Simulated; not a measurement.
# PrCrSb3: a trial structure relaxed

Aim: relax a trial structure of PrCrSb3 and see where it ends.

Computed with an electronic-structure code (DFT PBE, scalar-relativistic, plane waves, PAW; 4f electrons in the core of a trivalent norm-conserving potential, unless a step's input says otherwise).

## (1) Starting point

The structure is cubic, space group Pm-3m (No. 221). The conventional cell has a = 4.766 Å, b = 4.766 Å, c = 4.766 Å, α = 90.00°, β = 90.00°, γ = 90.00°. Pr (site symmetry m-3m) is surrounded by 12 Sb at 3.37 Å. Around Cr (site symmetry m-3m) lie 6 Sb at 2.38 Å. Around Sb (site symmetry 4/mmm) lie 2 Cr at 2.38 Å.

Structure file:

```
CELL_PARAMETERS angstrom
4.76563 0.00000 0.00000
0.00000 4.76563 0.00000
0.00000 0.00000 4.76563
ATOMIC_POSITIONS crystal
Pr 0.00000 0.00000 0.00000
Cr 0.50000 0.50000 0.50000
Sb 0.00000 0.50000 0.50000
Sb 0.50000 0.00000 0.50000
Sb 0.50000 0.50000 0.00000
```

A structure generator made this guess: species swapped into a database cell of KNbO3 (Pm-3m, No. 221), with Pr on the K sites, Cr on the Nb sites and Sb on the O sites. Its size is a rough estimate.

## (2) Probe: one point on a coarse mesh

Input file input.yaml:

```yaml
crystal:
  lattice:
    - [4.76563158, 0.0, 0.0]
    - [0.0, 4.76563158, 0.0]
    - [0.0, 0.0, 4.76563158]
  atoms:
    - { symbol: Pr, position: [0.0, 0.0, 0.0] }
    - { symbol: Cr, position: [0.5, 0.5, 0.5], spin: 3.0 }
    - { symbol: Sb, position: [0.0, 0.5, 0.5] }
    - { symbol: Sb, position: [0.5, 0.0, 0.5] }
    - { symbol: Sb, position: [0.5, 0.5, 0.0] }
basis:
  ecutwfc: 660
kpoints:
  mp_grid: { grid: [4, 4, 4] }
hamiltonian:
  xc: pbe
  pseudopotentials:
    kind: paw
    paw: { Pr: "pseudopotentials/pbe/nc/lanthanide_3plus/Pr.nc.paw" }
scf:
  occupations: { method: gaussian, width: 0.1 }
  lower_state_search: "off"
output:
  forces: true
  stress: true
  eigenvalues: true
  populations: true
magnetization:
  spin_polarized: true
```

Command:

```bash
dft run input.yaml --threads 1 --pin off --max-ram 2560MiB --backend cpu --events-out ev --progress --plain --runs-dir out
```

The program printed (excerpt; [...] marks lines left out):

```text
[...]
SCF converged after 12 iterations
Magnetization: 2.0310 μB (36.0155 up, 33.9845 down)
Absolute magnetization: 2.1535 μB (∫|ρ↑−ρ↓|, with the PAW one-centre terms)
Spin contamination: 0.1902 ħ² per cell (⟨S²⟩ above its minimum at these occupations)
Per-site moments (μB) at R_I (Å): [(0.11107339105055858, 1.3900467928275888), (1.5552302317067581, 0.9829115133749999), (0.007093904237296963, 0.9829115133749999), (0.007093904237297596, 0.9829115133749999), (0.007093904237297217, 0.9829115133749999)]
Free energy (F): -23831.879070 eV
[...]
E sigma→0 (E₀):  -23831.867496 eV
Entropy (-TS):   -0.023149 eV (-4.630 meV/atom)
Fermi energy:    15.204734 eV
[...]
--- Forces (eV/Å), atoms counted from 1 ---
  atom   1  Pr    -0.00000000     0.00000000     0.00000000
  atom   2  Cr     0.00000000     0.00000000     0.00000000
  atom   3  Sb     0.00000000     0.00000000     0.00000000
  atom   4  Sb     0.00000000    -0.00000000     0.00000000
  atom   5  Sb     0.00000000     0.00000000     0.00000000
[...]
--- Stress (GPa, compression-positive) ---
       23.737136       0.000000       0.000000
        0.000000      23.737136       0.000000
        0.000000       0.000000      23.737136
  P = ⅓ Tr σ = 23.7371 GPa (237.371 kbar)
--- Band table (eV; the first three rows and the last of 20) ---
[...]
--- Löwdin populations: 5 sites ---
  site symbol       q [e]    m [muB]
     0     Pr     10.9375     0.1958
     1     Cr     14.2381     1.7360
     2     Sb     14.8538     0.0337
     3     Sb     14.8538     0.0337
     4     Sb     14.8538     0.0337
  spilling = 0.003757 (of n_electrons = 70.000000)
```

Run time: 18 s. Hardware: 1 thread of Arm Neoverse V1, shared host; peak memory 0.52 GiB.

By site:

```csv
atom,moment in the atom's sphere (μB),Löwdin electrons
Pr1,0.11,10.94
Cr2,1.56,14.24
Sb3,0.01,14.85
Sb4,0.01,14.85
Sb5,0.01,14.85
```

The Löwdin counts miss 0.26 of the 70 electrons, which the atomic orbitals do not span, so they are no charges.

The probe gives pressure 23.7 GPa, largest force 0.00 eV/Å, gap on this mesh none (metal). A guess like this is first relaxed loosely on the coarse mesh.

## (3) A loose first relaxation

Edit input.yaml of step 2 so:

```diff
@@ -30 +30,6 @@
   spin_polarized: true
+relax:
+  adjacent_minimum: "off"
+  f_tol: 0.04
+  max_steps: 70
+  cell: { stress_tol: 0.4 }
```

Command:

```bash
dft run input.yaml --threads 1 --pin off --max-ram 2560MiB --backend cpu --events-out ev --progress --plain --runs-dir out
```

The program printed:

```text
Warning: RAYON_NUM_THREADS=1 ignored (pool sized by the plan → 1); use --threads N
Pr: read from a norm-conserving record beside PAW files; such a site has no one-centre terms, and under a hybrid no exact exchange with its core (scaled_semilocal), whatever hamiltonian.pseudopotentials.frozen_core_exchange says
Engine: dft, aarch64-unknown-linux-gnu
Pseudopotentials: kind: paw
Pseudopotential: Pr, nc, valence charge 11, recommended cutoff 653.07327 eV (normal), <dir>
Pseudopotential: Cr, paw, valence charge 14, recommended cutoff 420 eV (normal), Cr.paw
Pseudopotential: Sb, paw, valence charge 15, recommended cutoff 420 eV (normal), Sb.paw
Functional definition: PBE
  parameter kappa = 0.804
  parameter beta = 0.06672455060314922
  exchange = pbe_x(kappa = kappa, mu = beta*pi^2/3)
  correlation = pbe_c(beta = beta)
Crystal: 5 atoms, lattice volume = 108.233 Å³
Basis set: ecut = 660 eV, 4139 PW (Γ), exchange–correlation on 80×80×80 points (8 copies of the dense FFT grid, shifted against one another)
Bands: 44, of which v1, the nominal top of the filled ones, is band 35 counted from 1 (34 counted from 0)
Symmetry: 48 space group operations
Space group: Pm-3m (ITA 221), of the structure as read, at distance tolerance 4.8e-5 Å
Magnetic group: BNS 221.92 (UNI 1594), of the structure as read, at distance tolerance 4.8e-5 Å
k-points: 10 of 64
Non-local potential: Pr, projectors of the file, l = 0: 2, l = 1: 2, l = 2: 2, l = 3: 1
Non-local potential: Cr, projectors of the file, l = 0: 3, l = 1: 2, l = 2: 3, l = 3: 1
Non-local potential: Sb, projectors of the file, l = 0: 2, l = 1: 2, l = 2: 2, l = 3: 2
PAW form: soft (Blöchl's): semilocal exchange-correlation on the pseudo side does not see the compensation charge
PAW one-centre angular grid: Cr, 590 points (default); XC on 64 Gauss nodes
PAW one-centre angular grid: Sb, 590 points (default); XC on 64 Gauss nodes
Initial density: superposition of atomic densities (chi_scale 0.1, normalization cell, long waves kept (reshape's long-wave potential 0.00 eV rms))
Starting moments: Σ|m| = 3 μB on 1 of 5 sites
Initial wavefunctions: pseudopotential atomic-orbital guess
Functional: x = pbe(κ = 0.804, μ = 0.2195149727645171), c = pbe(β = 0.06672455060314922)
SCF iter   1: F=—  HF=-23834.109277 eV  |F-HF|=—  |Δ(HF+E_count)|=         —  Δρ=1.21e-1 (↑1.21e-1 ↓2.90e-2)  dr2=3.29e1  dr2_m=2.53e0  M=1.003 μB ∫|m|=1.235 μB  β_m=0.30  ethr=3.10e-3  ⟨swp⟩=7.8  Hψ=3504  notcnv=0
preconditioner: auto → Kerker (q_TF=auto, 2.537 Å⁻¹)  [metal: Δε(μ)=0.067 eV  Ē_g=6.869 eV  σ=0.100 eV  W_gap=0.33  n_scr=26 (ndim 8)  ℏωp=17.5 eV  f_vac=0.000  D(μ)=6.56/eV (n_scr^D=80)]
spin=Collinear: Kerker preconditioning applied to the charge; magnetization (m = ρ↑ − ρ↓) channel mixes plain (no charge-response kernel on spin).
SCF iter   2: F=—  HF=-23832.961216 eV  |F-HF|=—  |Δ(HF+E_count)|=    1.15e0  Δρ=5.71e-2 (↑3.96e-2 ↓5.71e-2)  dr2=1.27e1  dr2_m=1.46e-1  M=2.429 μB ∫|m|=2.563 μB  β_m=0.30  ethr=3.10e-3  ⟨swp⟩=3.3  Hψ=2060  notcnv=0  defer=45
SCF iter   3: F=—  HF=-23831.884722 eV  |F-HF|=—  |Δ(HF+E_count)|=    1.08e0  Δρ=2.10e-2 (↑2.10e-2 ↓1.83e-2)  dr2=5.98e-1  dr2_m=2.85e-1  M=2.214 μB ∫|m|=2.406 μB  β_m=0.30  ethr=3.10e-3  ⟨swp⟩=2.9  Hψ=1868  notcnv=0  defer=56
SCF iter   4: F=—  HF=-23831.796277 eV  |F-HF|=—  |Δ(HF+E_count)|=   8.84e-2  Δρ=1.50e-2 (↑1.50e-2 ↓1.27e-2)  dr2=4.03e-2  dr2_m=1.81e-1  M=2.142 μB ∫|m|=2.337 μB  β_m=0.30  ethr=8.55e-4  ⟨swp⟩=3.3  Hψ=1809  notcnv=0  defer=57
Mixer restart at iter 4: flushing history
spin-set hold released at iteration 4 (the charge has settled, or the pull on large starting moments outlasts its swing): the magnetisation degrees of freedom join the quasi-Newton model from the next iteration; the mixer history was flushed
SCF iter   5: F=—  HF=-23831.828856 eV  |F-HF|=—  |Δ(HF+E_count)|=   3.26e-2  Δρ=1.17e-2 (↑9.17e-3 ↓1.17e-2)  dr2=4.87e-2  dr2_m=1.02e-1  M=2.137 μB ∫|m|=2.324 μB  β_m=0.65  ethr=5.75e-5  ⟨swp⟩=2.0  Hψ=1290  notcnv=0  defer=57
SCF iter   6: F=—  HF=-23831.913627 eV  |F-HF|=—  |Δ(HF+E_count)|=   8.48e-2  Δρ=1.78e-2 (↑1.78e-2 ↓2.82e-3)  dr2=5.23e-1  dr2_m=6.26e-2  M=1.965 μB ∫|m|=2.130 μB  β_m=0.40  ethr=5.75e-5  ⟨swp⟩=2.3  Hψ=1638  notcnv=0  defer=57  recentre
SCF iter   7: F=—  HF=-23831.874785 eV  |F-HF|=—  |Δ(HF+E_count)|=   3.88e-2  Δρ=4.22e-3 (↑4.22e-3 ↓3.10e-3)  dr2=3.48e-3  dr2_m=1.27e-2  M=2.052 μB ∫|m|=2.208 μB  β_m=0.64  ethr=5.75e-5  ⟨swp⟩=2.3  Hψ=1796  notcnv=0  defer=51
SCF iter   8: F=—  HF=-23831.878925 eV  |F-HF|=—  |Δ(HF+E_count)|=   4.14e-3  Δρ=6.31e-4 (↑6.31e-4 ↓2.89e-4)  dr2=1.83e-4  dr2_m=2.01e-4  M=2.029 μB ∫|m|=2.160 μB  β_m=0.82  ethr=4.97e-6  ⟨swp⟩=2.3  Hψ=1641  notcnv=0  defer=51
SCF iter   9: F=—  HF=-23831.879067 eV  |F-HF|=—  |Δ(HF+E_count)|=   1.42e-4  Δρ=8.38e-5 (↑7.19e-5 ↓8.38e-5)  dr2=2.32e-5  dr2_m=2.34e-6  M=2.031 μB ∫|m|=2.153 μB  β_m=0.89  ethr=2.61e-7  ⟨swp⟩=2.1  Hψ=1349  notcnv=0  defer=51
SCF iter  10: F=—  HF=-23831.879073 eV  |F-HF|=—  |Δ(HF+E_count)|=   6.53e-6  Δρ=1.12e-4 (↑1.12e-4 ↓6.96e-5)  dr2=4.69e-5  dr2_m=6.71e-7  M=2.032 μB ∫|m|=2.152 μB  β_m=0.89  ethr=3.31e-8  ⟨swp⟩=2.0  Hψ=1510  notcnv=0  defer=51
SCF iter  11: F=—  HF=-23831.879070 eV  |F-HF|=—  |Δ(HF+E_count)|=   3.07e-6  Δρ=6.15e-6 (↑6.15e-6 ↓6.12e-6)  dr2=1.89e-7  dr2_m=4.76e-9  M=2.031 μB ∫|m|=2.151 μB  β_m=0.95  ethr=3.31e-8  ⟨swp⟩=2.0  Hψ=935  notcnv=0  defer=51
SCF iter  12: F=-23831.879070 eV  HF=-23831.879070 eV  |F-HF|=4.04e-8  |Δ(HF+E_count)|=   2.20e-8  Δρ=3.51e-6 (↑3.51e-6 ↓2.61e-6)  dr2=4.78e-8  dr2_m=8.57e-10  M=2.031 μB ∫|m|=2.152 μB  ethr=1.43e-10  ⟨swp⟩=10.8  Hψ=3424  notcnv=0
SCF 1 converged in 12 iterations: F = -23831.879070 eV  dr2 = 4.78e-8
relax step   1: F+E_penalty+E_count = -23831.87907033 eV  Δ(F+E_penalty+E_count) = +0.000e0 eV  max|allowed force component| = 5.669e-29 eV/Å  Δτ_max = 0.0000 Å  P = +23.737 GPa  Ω = 108.233 Å³  (12 SCF iters, dr2 threshold 1.00e-7 eV, accepted)
[... 26 lines left out ...]
relax step   2: F+E_penalty+E_count = -23833.39327032 eV  Δ(F+E_penalty+E_count) = -1.514e0 eV  max|allowed force component| = 1.394e-29 eV/Å  Δτ_max = 0.0000 Å  P = +7.862 GPa  Ω = 124.847 Å³  energy of the carried Pulay correction = -3.163e-4 eV  (14 SCF iters, dr2 threshold 5.00e-7 eV, accepted)
[... 20 lines left out ...]
relax step   3: F+E_penalty+E_count = -23833.71133377 eV  Δ(F+E_penalty+E_count) = -3.181e-1 eV  max|allowed force component| = 1.430e-29 eV/Å  Δτ_max = 0.0000 Å  P = +2.363 GPa  Ω = 135.091 Å³  energy of the carried Pulay correction = -4.900e-4 eV  (11 SCF iters, dr2 threshold 5.00e-7 eV, accepted)
[... 16 lines left out ...]
relax step   4: F+E_penalty+E_count = -23833.74913427 eV  Δ(F+E_penalty+E_count) = -3.780e-2 eV  max|allowed force component| = 1.909e-29 eV/Å  Δτ_max = 0.0000 Å  P = +0.146 GPa  Ω = 140.025 Å³  energy of the carried Pulay correction = -5.686e-4 eV  (9 SCF iters, dr2 threshold 5.00e-7 eV, accepted)
[... 11 lines left out ...]
relax step   5: F+E_penalty+E_count = -23833.75198955 eV  Δ(F+E_penalty+E_count) = -2.855e-3 eV  max|allowed force component| = 4.560e-29 eV/Å  Δτ_max = 0.0000 Å  P = +0.190 GPa  Ω = 140.025 Å³  stress off target by 1.90e-1 GPa  SCF on the basis re-selected at this cell (its energy is not comparable with the rows above)  (5 SCF iters)
basis re-selected at this cell: Δ(F+E_penalty+E_count) = -2.855e-3 eV, ΔP = +0.045 GPa vs the last step (what re-selecting the basis moved, of the pressure what is left beyond the Pulay correction that the steps carried, after the strain that the cell walked since its last selection, with what the two solves' SCF thresholds leave and, on support functions, any second-order correction that the steps lacked; it is no measure of the basis error at this ecutwfc). The dense FFT grid was sized anew with the basis: this SCF ran on 45×45×45 points, the steps before it on 40×40×40, so part of this shift can come from that change (see relax.cell in the input reference). This SCF's stress stands 1.90e-1 GPa from its target on what of the cell is left free (relax.cell.stress_tol is 4.00e-1 GPa) and its largest allowed force component is 4.56e-29 eV/Å (relax.f_tol is 4.00e-2 eV/Å): within both
SCF converged after 5 iterations
Magnetization: 3.3640 μB (36.6820 up, 33.3180 down)
Absolute magnetization: 3.5479 μB (∫|ρ↑−ρ↓|, with the PAW one-centre terms)
Spin contamination: 0.1796 ħ² per cell (⟨S²⟩ above its minimum at these occupations)
Per-site moments (μB) at R_I (Å): [(0.22846355316330363, 1.5146447134706873), (2.615729609957946, 1.0710155479834782), (0.005044086510443495, 1.0710155479834782), (0.005044086510444243, 1.0710155479834782), (0.00504408651044462, 1.0710155479834782)]
Free energy (F): -23833.751990 eV
Harris-Foulkes:  -23833.751990 eV  (|F-HF|=2.94e-9)
Internal energy: -23833.736141 eV  (E = F + TS)
E sigma→0 (E₀):  -23833.744065 eV
Entropy (-TS):   -0.015849 eV (-3.170 meV/atom)
Fermi energy:    10.962390 eV
--- Per-component energies (eV) ---
  E_band       = -786.169604
  E_kinetic    = 1196.943774
  E_local      = -7651.780875  (includes V_loc(G=0)·N_el)
  E_nonlocal   = 1234.473925
  E_hartree    = 3402.983034
  E_xc         = -786.523281
  E_vxc        = -639.009193  (∫ρ·V_xc dr)
  E_paw        = -14927.397654  (= ΣΔE_a)
  E_vpaw       = -1732.766228  (= ΣTr[D̂ρ^β])
  E_aug_tail   = 0.000012  (compensation charges beyond the density's cutoff)
  E_ewald      = -6302.435076
  E_smearing   = -0.015849  (= −TS)
  E_closure    = 0.000000  (closes the sum)
  Σ components = -23833.751990   (vs F -23833.751990, Δ=0.00e0)
--- Forces (eV/Å), atoms counted from 1 ---
  atom   1  Pr     0.00000000    -0.00000000    -0.00000000
  atom   2  Cr    -0.00000000    -0.00000000     0.00000000
  atom   3  Sb     0.00000000    -0.00000000    -0.00000000
  atom   4  Sb    -0.00000000     0.00000000     0.00000000
  atom   5  Sb    -0.00000000     0.00000000     0.00000000
  max |Σ_I F_I| component: 5.60e-29 eV/Å
--- Stress (GPa, compression-positive) ---
        0.190229      -0.000000       0.000000
       -0.000000       0.190229      -0.000000
        0.000000      -0.000000       0.190229
  P = ⅓ Tr σ = 0.1902 GPa (1.902 kbar)
--- Band table (eV; the first three rows and the last of 20) ---
  k-point 0 ↑: bands = ["-61.4724", "-32.8869", "-32.8869", "-32.8869", "-26.7732", "-17.9307", "-17.9307", "-17.9307", "-17.9268", "-17.9268", "-17.9249", "-17.9051", "-17.9051", "-17.9039", "-17.8956", "-17.8956", "-17.8956", "-17.8499", "-17.8499", "-17.8499", "-8.6273", "-8.6273", "-8.6273", "-0.3689", "2.4815", "2.4815", "7.1001", "7.1001", "7.1001", "9.2187", "9.2187", "9.2187", "10.3798", "10.3798", "10.7428", "10.7428", "10.7428", "11.3632", "11.8589", "11.8589", "11.8589", "11.8696", "11.8696", "12.2829"]
[... 3 lines left out ...]
--- Relaxed structure (4 steps of the walk, 4 accepted, 1 SCFs on fresh bases) ---
  F+E_penalty+E_count = -23833.75198955 eV   max|allowed force component| = 4.560e-29 eV/Å   (the final SCF, on the basis selected at the relaxed cell)
  cell:  # Å, volume = 140.0250 Å³
    - [5.192802656889591, -2.7645119410058443e-33, -1.2839532962581573e-33]
    - [-2.3472271197219434e-33, 5.192802656889591, 1.925929944387236e-34]
    - [-1.2839532962581573e-33, 1.925929944387236e-34, 5.192802656889591]
  atoms:
    - { symbol: Pr, position: [2.223235732603428e-36, -1.2260684629387807e-36, 1.0524192815572555e-36] }
    - { symbol: Cr, position: [0.5, 0.5, 0.5] }
    - { symbol: Sb, position: [-2.8678425419478918e-36, 0.5, 0.5] }
    - { symbol: Sb, position: [0.5, 2.736290131578183e-37, 0.5] }
    - { symbol: Sb, position: [0.5, 0.5, -2.1048385632763597e-37] }
--- Löwdin populations: 5 sites ---
  site symbol       q [e]    m [muB]
     0     Pr     10.5397     0.3917
     1     Cr     13.8210     2.8963
     2     Sb     15.1463     0.0203
     3     Sb     15.1463     0.0203
     4     Sb     15.1463     0.0203
  spilling = 0.002864 (of n_electrons = 70.000000)
```

It took 82 s on 1 thread of Arm Neoverse V1, shared host; peak memory 0.6 GiB.

Step by step:

| step | energy from step 1 (eV/cell) | largest force component (eV/Å) | pressure (GPa) | volume (Å³) |
| --- | --- | --- | --- | --- |
| 1 | 0.0000 | 0.0000 | 23.74 | 108.23 |
| 2 | -1.5142 | 0.0000 | 7.86 | 124.85 |
| 3 | -1.8323 | 0.0000 | 2.36 | 135.09 |
| 4 | -1.8701 | 0.0000 | 0.15 | 140.02 |
| 5 | -1.8729 | 0.0000 | 0.19 | 140.02 |

Step 1 is the start. Step 5 repeats the geometry before it on a plane-wave basis chosen anew for that cell, so its energy need not be comparable with the rows above.

|  | before | after | change |
| --- | --- | --- | --- |
| a (Å) | 4.766 | 5.193 | +9.0 % |
| b (Å) | 4.766 | 5.193 | +9.0 % |
| c (Å) | 4.766 | 5.193 | +9.0 % |
| volume (Å³/atom) | 21.65 | 28.00 | +29.4 % |
| shortest distance (Å) | 2.383 | 2.596 | +9.0 % |
| space group (0.01 Å) | Pm-3m | Pm-3m | same |

Forces and stress were held to the start's 48 operations: a distortion of lower symmetry was not tested.

By site:

```
atom  moment in the atom's sphere (μB)  Löwdin electrons
 Pr1                              0.23             10.54
 Cr2                              2.62             13.82
 Sb3                              0.01             15.15
 Sb4                              0.01             15.15
 Sb5                              0.01             15.15
```

The Löwdin counts miss 0.20 of the 70 electrons, which the atomic orbitals do not span, so they are no charges.

## (4) Relaxation on the finer mesh

The end of the coarse run is made exact in the group found at a tolerance of 0.06 Å and reduced to its primitive cell.

Input file input.yaml:

```yaml
crystal:
  lattice:
    - [5.1928026569, 0.0, 0.0]
    - [0.0, 5.1928026569, 0.0]
    - [0.0, 0.0, 5.1928026569]
  atoms:
    - { symbol: Pr, position: [0.0, 0.0, 0.0], spin: 0.25 }
    - { symbol: Cr, position: [0.5, 0.5, 0.5], spin: 2.88 }
    - { symbol: Sb, position: [0.0, 0.5, 0.5] }
    - { symbol: Sb, position: [0.5, 0.0, 0.5] }
    - { symbol: Sb, position: [0.5, 0.5, 0.0] }
basis:
  ecutwfc: 660
kpoints:
  mp_grid: { grid: [8, 8, 8] }
hamiltonian:
  xc: pbe
  pseudopotentials:
    kind: paw
    paw: { Pr: "pseudopotentials/pbe/nc/lanthanide_3plus/Pr.nc.paw" }
scf:
  occupations: { method: gaussian, width: 0.1 }
output:
  forces: true
  stress: true
  eigenvalues: true
  populations: true
magnetization:
  spin_polarized: true
relax:
  adjacent_minimum: "off"
  f_tol: 0.01
  max_steps: 80
  cell: { stress_tol: 0.05 }
```

Command:

```bash
dft run input.yaml --threads 1 --pin off --max-ram 2560MiB --backend cpu --events-out ev --progress --plain --runs-dir out
```

The program printed (excerpt; [...] marks lines left out):

```text
Warning: RAYON_NUM_THREADS=1 ignored (pool sized by the plan → 1); use --threads N
Pr: read from a norm-conserving record beside PAW files; such a site has no one-centre terms, and under a hybrid no exact exchange with its core (scaled_semilocal), whatever hamiltonian.pseudopotentials.frozen_core_exchange says
[...]
[... 5 set-up lines as earlier in the session ...]
[...]
Crystal: 5 atoms, lattice volume = 140.025 Å³
Basis set: ecut = 660 eV, 5449 PW (Γ), exchange–correlation on 90×90×90 points (8 copies of the dense FFT grid, shifted against one another)
[...]
--- Relaxed structure (2 steps of the walk, 2 accepted, 1 SCFs on fresh bases) ---
  F+E_penalty+E_count = -23833.80715474 eV   max|allowed force component| = 2.495e-29 eV/Å   (the final SCF, on the basis selected at the relaxed cell)
  cell:  # Å, volume = 139.8395 Å³
    - [5.190509326414184, 2.3071035792138764e-35, 1.6049416203226965e-35]
    - [2.3071035792138764e-35, 5.190509326414184, 0.0]
    - [0.0, 0.0, 5.190509326414184]
  atoms:
    - { symbol: Pr, position: [1.3220003651939974e-36, 1.8411420611149274e-38, -1.4548040548481886e-37] }
    - { symbol: Cr, position: [0.5, 0.5, 0.5] }
    - { symbol: Sb, position: [-2.233516598729582e-37, 0.5, 0.5] }
    - { symbol: Sb, position: [0.5, -3.5917361520110565e-38, 0.5] }
    - { symbol: Sb, position: [0.5, 0.5, 7.18347230402218e-38] }
--- Löwdin populations: 5 sites ---
  site symbol       q [e]    m [muB]
     0     Pr     10.5474     0.3370
     1     Cr     13.8369     2.8329
     2     Sb     15.1372    -0.0306
     3     Sb     15.1372    -0.0306
     4     Sb     15.1372    -0.0306
  spilling = 0.002916 (of n_electrons = 70.000000)
```

Run time: 3.4 min. Hardware: 1 thread of Arm Neoverse V1, shared host; peak memory 0.9 GiB.

Step by step:

```
step  energy from step 1 (eV/cell)  largest force component (eV/Å)  pressure (GPa)  volume (Å³)
   1                        0.0000                          0.0000           -0.06       140.02
   2                        0.0000                          0.0000            0.01       139.84
   3                        0.0000                          0.0000            0.01       139.84
```

Step 1 is the start. Step 3 repeats the geometry before it on a plane-wave basis chosen anew for that cell, so its energy need not be comparable with the rows above.

|  | before | after | change |
| --- | --- | --- | --- |
| a (Å) | 5.193 | 5.191 | 0.0 % |
| b (Å) | 5.193 | 5.191 | 0.0 % |
| c (Å) | 5.193 | 5.191 | 0.0 % |
| volume (Å³/atom) | 28.00 | 27.97 | -0.1 % |
| shortest distance (Å) | 2.596 | 2.595 | 0.0 % |
| space group (0.01 Å) | Pm-3m | Pm-3m | same |

The run keeps the 48 symmetry operations of the start, so it could not have lowered the symmetry.

Site by site:

| atom | moment in the atom's sphere (μB) | Löwdin electrons |
| --- | --- | --- |
| Pr1 | 0.19 | 10.55 |
| Cr2 | 2.56 | 13.84 |
| Sb3 | -0.01 | 15.14 |
| Sb4 | -0.01 | 15.14 |
| Sb5 | -0.01 | 15.14 |

The Löwdin counts miss 0.20 of the 70 electrons, which the atomic orbitals do not span, so they are no charges.

[end of part 1 of 2]
